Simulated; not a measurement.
# Ti9NbO20: the cost of one run

Program: an electronic-structure code. Level of theory: DFT PBEsol, scalar-relativistic, plane waves, PAW. These are calculated values, not measurements.

4 further runs of the same task are left out: 4 set aside as unsound or not needed. Runs told in other sessions of the task aren't counted.

### 1 Starting point

The cell holds 30 atoms (NbO20Ti9): a = 7.639 Å, b = 7.639 Å, c = 7.639 Å, α = 102.54°, β = 113.04°, γ = 113.04°.

Coordinates:

```
CELL_PARAMETERS angstrom
-5.65319 1.88440 -4.77915
-1.88440 -5.65319 4.77915
1.88440 5.65319 4.77915
ATOMIC_POSITIONS crystal
Nb 0.40000 0.60000 0.80000
Ti 0.00000 0.00000 0.00000
Ti 0.80000 0.20000 0.60000
Ti 0.60000 0.40000 0.20000
Ti 0.20000 0.80000 0.40000
Ti 0.70000 0.55000 0.65000
Ti 0.30000 0.95000 0.85000
Ti 0.10000 0.15000 0.45000
Ti 0.90000 0.35000 0.05000
Ti 0.50000 0.75000 0.25000
O 0.70000 0.75743 0.85743
O 0.30000 0.15743 0.05743
O 0.10000 0.35743 0.65743
O 0.90000 0.55743 0.25743
O 0.50000 0.95743 0.45743
O 0.60000 0.60743 0.40743
O 0.20000 0.00743 0.60743
O 0.00000 0.20743 0.20743
O 0.80000 0.40743 0.80743
O 0.40000 0.80743 0.00743
O 0.70000 0.34257 0.44257
O 0.30000 0.74257 0.64257
O 0.10000 0.94257 0.24257
O 0.90000 0.14257 0.84257
O 0.50000 0.54257 0.04257
O 0.40000 0.39257 0.59257
O 0.00000 0.79257 0.79257
O 0.80000 0.99257 0.39257
O 0.60000 0.19257 0.99257
O 0.20000 0.59257 0.19257
```

The host was relaxed before at PBEsol: a = 3.769 Å, b = 3.769 Å, c = 9.558 Å, α = 90.00°, β = 90.00°, γ = 90.00° (conventional cell), 11.314 Å³/atom.

Places, in fractions of the supercell: Nb in place of Ti at (0.400, 0.600, 0.800). The start keeps the symmetry of the ideal site.

Earlier runs gave the host's free energy in this supercell, -35998.650 eV, the gap of its unit cell over the zone, 2.11 eV, and ε0 = 50.69.

### 2 Charge 0, atoms relaxed

input.yaml

```yaml
crystal:
  lattice:
    - [-5.6531885842, 1.8843961947, -4.7791519191]
    - [-1.8843961947, -5.6531885842, 4.7791519191]
    - [1.8843961947, 5.6531885842, 4.7791519191]
  atoms:
    - { symbol: Nb, position: [0.4, 0.6, 0.8], spin: 0.143 }
    - { symbol: Ti, position: [0.0, 0.0, 0.0] }
    - { symbol: Ti, position: [0.8, 0.2, 0.6] }
    - { symbol: Ti, position: [0.6, 0.4, 0.2] }
    - { symbol: Ti, position: [0.2, 0.8, 0.4] }
    - { symbol: Ti, position: [0.7, 0.55, 0.65] }
    - { symbol: Ti, position: [0.3, 0.95, 0.85] }
    - { symbol: Ti, position: [0.1, 0.15, 0.45] }
    - { symbol: Ti, position: [0.9, 0.35, 0.05] }
    - { symbol: Ti, position: [0.5, 0.75, 0.25] }
    - { symbol: O, position: [0.7, 0.7574304757, 0.8574304757], spin: 0.143 }
    - { symbol: O, position: [0.3, 0.1574304757, 0.0574304757] }
    - { symbol: O, position: [0.1, 0.3574304757, 0.6574304757], spin: 0.143 }
    - { symbol: O, position: [0.9, 0.5574304757, 0.2574304757] }
    - { symbol: O, position: [0.5, 0.9574304757, 0.4574304757] }
    - { symbol: O, position: [0.6, 0.6074304757, 0.4074304757] }
    - { symbol: O, position: [0.2, 0.0074304757, 0.6074304757] }
    - { symbol: O, position: [1.0, 0.2074304757, 0.2074304757] }
    - { symbol: O, position: [0.8, 0.4074304757, 0.8074304757] }
    - { symbol: O, position: [0.4, 0.8074304757, 0.0074304757], spin: 0.143 }
    - { symbol: O, position: [0.7, 0.3425695243, 0.4425695243] }
    - { symbol: O, position: [0.3, 0.7425695243, 0.6425695243], spin: 0.143 }
    - { symbol: O, position: [0.1, 0.9425695243, 0.2425695243] }
    - { symbol: O, position: [0.9, 0.1425695243, 0.8425695243] }
    - { symbol: O, position: [0.5, 0.5425695243, 0.0425695243], spin: 0.143 }
    - { symbol: O, position: [0.4, 0.3925695243, 0.5925695243], spin: 0.143 }
    - { symbol: O, position: [1.0, 0.7925695243, 0.7925695243] }
    - { symbol: O, position: [0.8, 0.9925695243, 0.3925695243] }
    - { symbol: O, position: [0.6, 0.1925695243, 0.9925695243] }
    - { symbol: O, position: [0.2, 0.5925695243, 0.1925695243] }
  host:
    lattice:
      - [-1.8843961947, 1.8843961947, 4.7791519191]
      - [1.8843961947, -1.8843961947, 4.7791519191]
      - [1.8843961947, 1.8843961947, -4.7791519191]
    atoms:
      - { symbol: Ti, position: [0.0, 0.0, 0.0] }
      - { symbol: Ti, position: [0.75, 0.25, 0.5] }
      - { symbol: O, position: [0.9574304757, 0.4574304757, 0.5] }
      - { symbol: O, position: [0.2074304757, 0.2074304757, 0.0] }
      - { symbol: O, position: [0.5425695243, 0.0425695243, 0.5] }
      - { symbol: O, position: [0.7925695243, 0.7925695243, 0.0] }
basis:
  ecutwfc: 420
  xc_grid: 2
kpoints:
  mp_grid: { grid: [2, 2, 2], shift: [0.5, 0.5, 0.5] }
hamiltonian:
  xc: pbesol
scf:
  occupations: { method: gaussian, width: 0.02 }
  lower_state_search: "off"
output:
  forces: true
  stress: false
  eigenvalues: true
  populations: true
  charged_corrections:
    defect_position: [0.4, 0.6, 0.8]
    epsilon: [[61.3778, 0.0, 0.0], [0.0, 61.3778, 0.0], [0.0, 0.0, 29.3022]]
  write_density: true
  write_potential: true
  elf: true
  volumetric_format: npy
magnetization:
  spin_polarized: true
relax:
  adjacent_minimum: "off"
  f_tol: 0.03
  max_steps: 40
```

Command:

```console
$ dft run input.yaml --threads 8 --pin off --max-ram 16384MiB --backend cpu --events-out ev --progress --plain --runs-dir out
```

**Question.** How long does this run take on 8 threads of Arm Neoverse V1, shared host, and how much memory does it need?

About 53 s, with a peak of 1.7 GiB.
